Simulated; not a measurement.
**Molecular dynamics of Na$_{3}$H$_{8}$N$_{4}$, charge -1**

The input (input.yaml):

```yaml
crystal:
  lattice:
    - [0.0, 4.56399, 5.33256]
    - [4.11111, 0.0, 5.33256]
    - [4.11111, 4.56399, 0.0]
  atoms:
    - { symbol: Na, position: [0.79682831, 0.92198847, 0.18235003] }
    - { symbol: Na, position: [0.36658658, 0.44669354, 0.11837223] }
    - { symbol: Na, position: [0.15300343, 0.0235829, 0.3896018] }
    - { symbol: H, position: [0.70602881, 0.50258906, 0.0897294] }
    - { symbol: H, position: [0.65428374, 0.35085424, 0.37931618] }
    - { symbol: H, position: [0.34135965, 0.6533013, 0.67661695] }
    - { symbol: H, position: [0.31005679, 0.8665679, 0.7978704] }
    - { symbol: H, position: [0.43791957, 0.93249734, 0.04186962] }
    - { symbol: H, position: [0.51412862, 0.16965719, 0.86871377] }
    - { symbol: H, position: [-0.07409655, 0.30440294, 0.72209613] }
    - { symbol: H, position: [0.8707932, 0.59271201, 0.67254634] }
    - { symbol: "N", position: [0.69386376, 0.34119697, 0.20417276] }
    - { symbol: "N", position: [0.21488713, 0.78311432, 0.82079453] }
    - { symbol: "N", position: [0.48141976, 0.06481101, 0.04563177] }
    - { symbol: "N", position: [-0.04929651, 0.47100435, 0.55649951] }
total_charge: -1
basis:
  ecutwfc: 420.0
kpoints:
  mp_grid: { grid: [2, 2, 2] }
hamiltonian:
  xc: pbe
  dispersion: d3bj
scf:
  occupations: { method: fermi_dirac, width: 0.05 }
  lower_state_search: "off"
md:
  timestep: 0.75
  n_steps: 400
  ensemble: nvt_langevin
  temperature: 1170.0
  initial_velocities: maxwell_boltzmann
  seed: 4712
  friction: 0.02
```

Launched with:

```bash
$ dft run input.yaml --threads 1 --pin off --max-ram 3072MiB --backend cpu --events-out ev --progress --plain --runs-dir out
```

It goes on from the last frame of an earlier run, with new velocities.

Output, in part (step lines):

```
md step     0: t =     0.00 fs  T =  1092.0 K  F+E_penalty+E_count = -6124.06565018 eV  E_kin = 2.117279 eV  (11 SCF iters)
[... lines left out ...]
```

The steps, from the saved trajectory:

```json
{"time (fs)": "0.0", "T (K)": "1092", "potential energy less start (eV)": "0.000"}
{"time (fs)": "9.8", "T (K)": "1486", "potential energy less start (eV)": "0.140"}
{"time (fs)": "19.5", "T (K)": "1236", "potential energy less start (eV)": "1.018"}
{"time (fs)": "29.2", "T (K)": "1408", "potential energy less start (eV)": "1.155"}
{"time (fs)": "39.0", "T (K)": "1504", "potential energy less start (eV)": "1.176"}
{"time (fs)": "48.8", "T (K)": "1512", "potential energy less start (eV)": "1.241"}
{"time (fs)": "58.5", "T (K)": "1634", "potential energy less start (eV)": "1.011"}
{"time (fs)": "68.2", "T (K)": "1233", "potential energy less start (eV)": "1.086"}
{"time (fs)": "78.0", "T (K)": "1270", "potential energy less start (eV)": "0.865"}
{"time (fs)": "87.8", "T (K)": "1162", "potential energy less start (eV)": "0.859"}
{"time (fs)": "97.5", "T (K)": "1177", "potential energy less start (eV)": "1.204"}
{"time (fs)": "107.2", "T (K)": "1027", "potential energy less start (eV)": "0.608"}
{"time (fs)": "117.0", "T (K)": "1406", "potential energy less start (eV)": "0.158"}
{"time (fs)": "126.8", "T (K)": "1130", "potential energy less start (eV)": "0.212"}
{"time (fs)": "136.5", "T (K)": "798", "potential energy less start (eV)": "0.157"}
{"time (fs)": "146.2", "T (K)": "824", "potential energy less start (eV)": "0.386"}
{"time (fs)": "156.0", "T (K)": "771", "potential energy less start (eV)": "0.339"}
{"time (fs)": "165.8", "T (K)": "1246", "potential energy less start (eV)": "-0.031"}
{"time (fs)": "175.5", "T (K)": "1131", "potential energy less start (eV)": "-0.149"}
{"time (fs)": "185.2", "T (K)": "1124", "potential energy less start (eV)": "-0.030"}
{"time (fs)": "195.0", "T (K)": "955", "potential energy less start (eV)": "0.105"}
{"time (fs)": "204.8", "T (K)": "980", "potential energy less start (eV)": "0.570"}
{"time (fs)": "214.5", "T (K)": "1136", "potential energy less start (eV)": "0.171"}
{"time (fs)": "224.2", "T (K)": "1086", "potential energy less start (eV)": "-0.317"}
{"time (fs)": "234.0", "T (K)": "982", "potential energy less start (eV)": "0.180"}
{"time (fs)": "243.8", "T (K)": "917", "potential energy less start (eV)": "0.165"}
{"time (fs)": "253.5", "T (K)": "954", "potential energy less start (eV)": "0.114"}
{"time (fs)": "263.2", "T (K)": "794", "potential energy less start (eV)": "-0.021"}
{"time (fs)": "273.0", "T (K)": "763", "potential energy less start (eV)": "0.148"}
{"time (fs)": "282.8", "T (K)": "977", "potential energy less start (eV)": "-0.103"}
{"time (fs)": "292.5", "T (K)": "1155", "potential energy less start (eV)": "-0.019"}
```

The run went to its last step. The mean temperature of the second half is 18 % below the set value. A run of 0.3 ps of so small a system gives no equilibrium averages. Limits of this set-up: coarse k mesh, charged cell in a uniform background, uncorrected.

Mean squared displacements from the first frame to the last, about the centre of mass: Na 0.53 Å², H 2.55 Å², N 0.39 Å².

Last frame:

```xyz
15
Lattice="0.0000 4.5640 5.3326 4.1111 0.0000 5.3326 4.1111 4.5640 0.0000" Properties=species:S:1:pos:R:3
Na 4.833 4.809 9.263
Na 1.602 1.953 5.393
Na 1.667 2.751 1.436
H 1.383 4.796 5.912
H 2.973 4.401 6.186
H 6.520 4.146 4.155
H 5.127 3.825 4.682
H 3.825 1.590 8.438
H 3.212 7.453 2.233
H 4.017 2.475 1.487
H 4.818 7.687 7.965
N 2.310 4.510 5.443
N 6.016 4.201 4.973
N -0.083 2.435 2.565
N 4.280 2.214 2.473
```

Run time: 9.4 min on 1 thread of Intel(R) Xeon(R) Platinum 8488C (Sapphire Rapids), with other jobs on the host, peak memory 0.46 GiB.
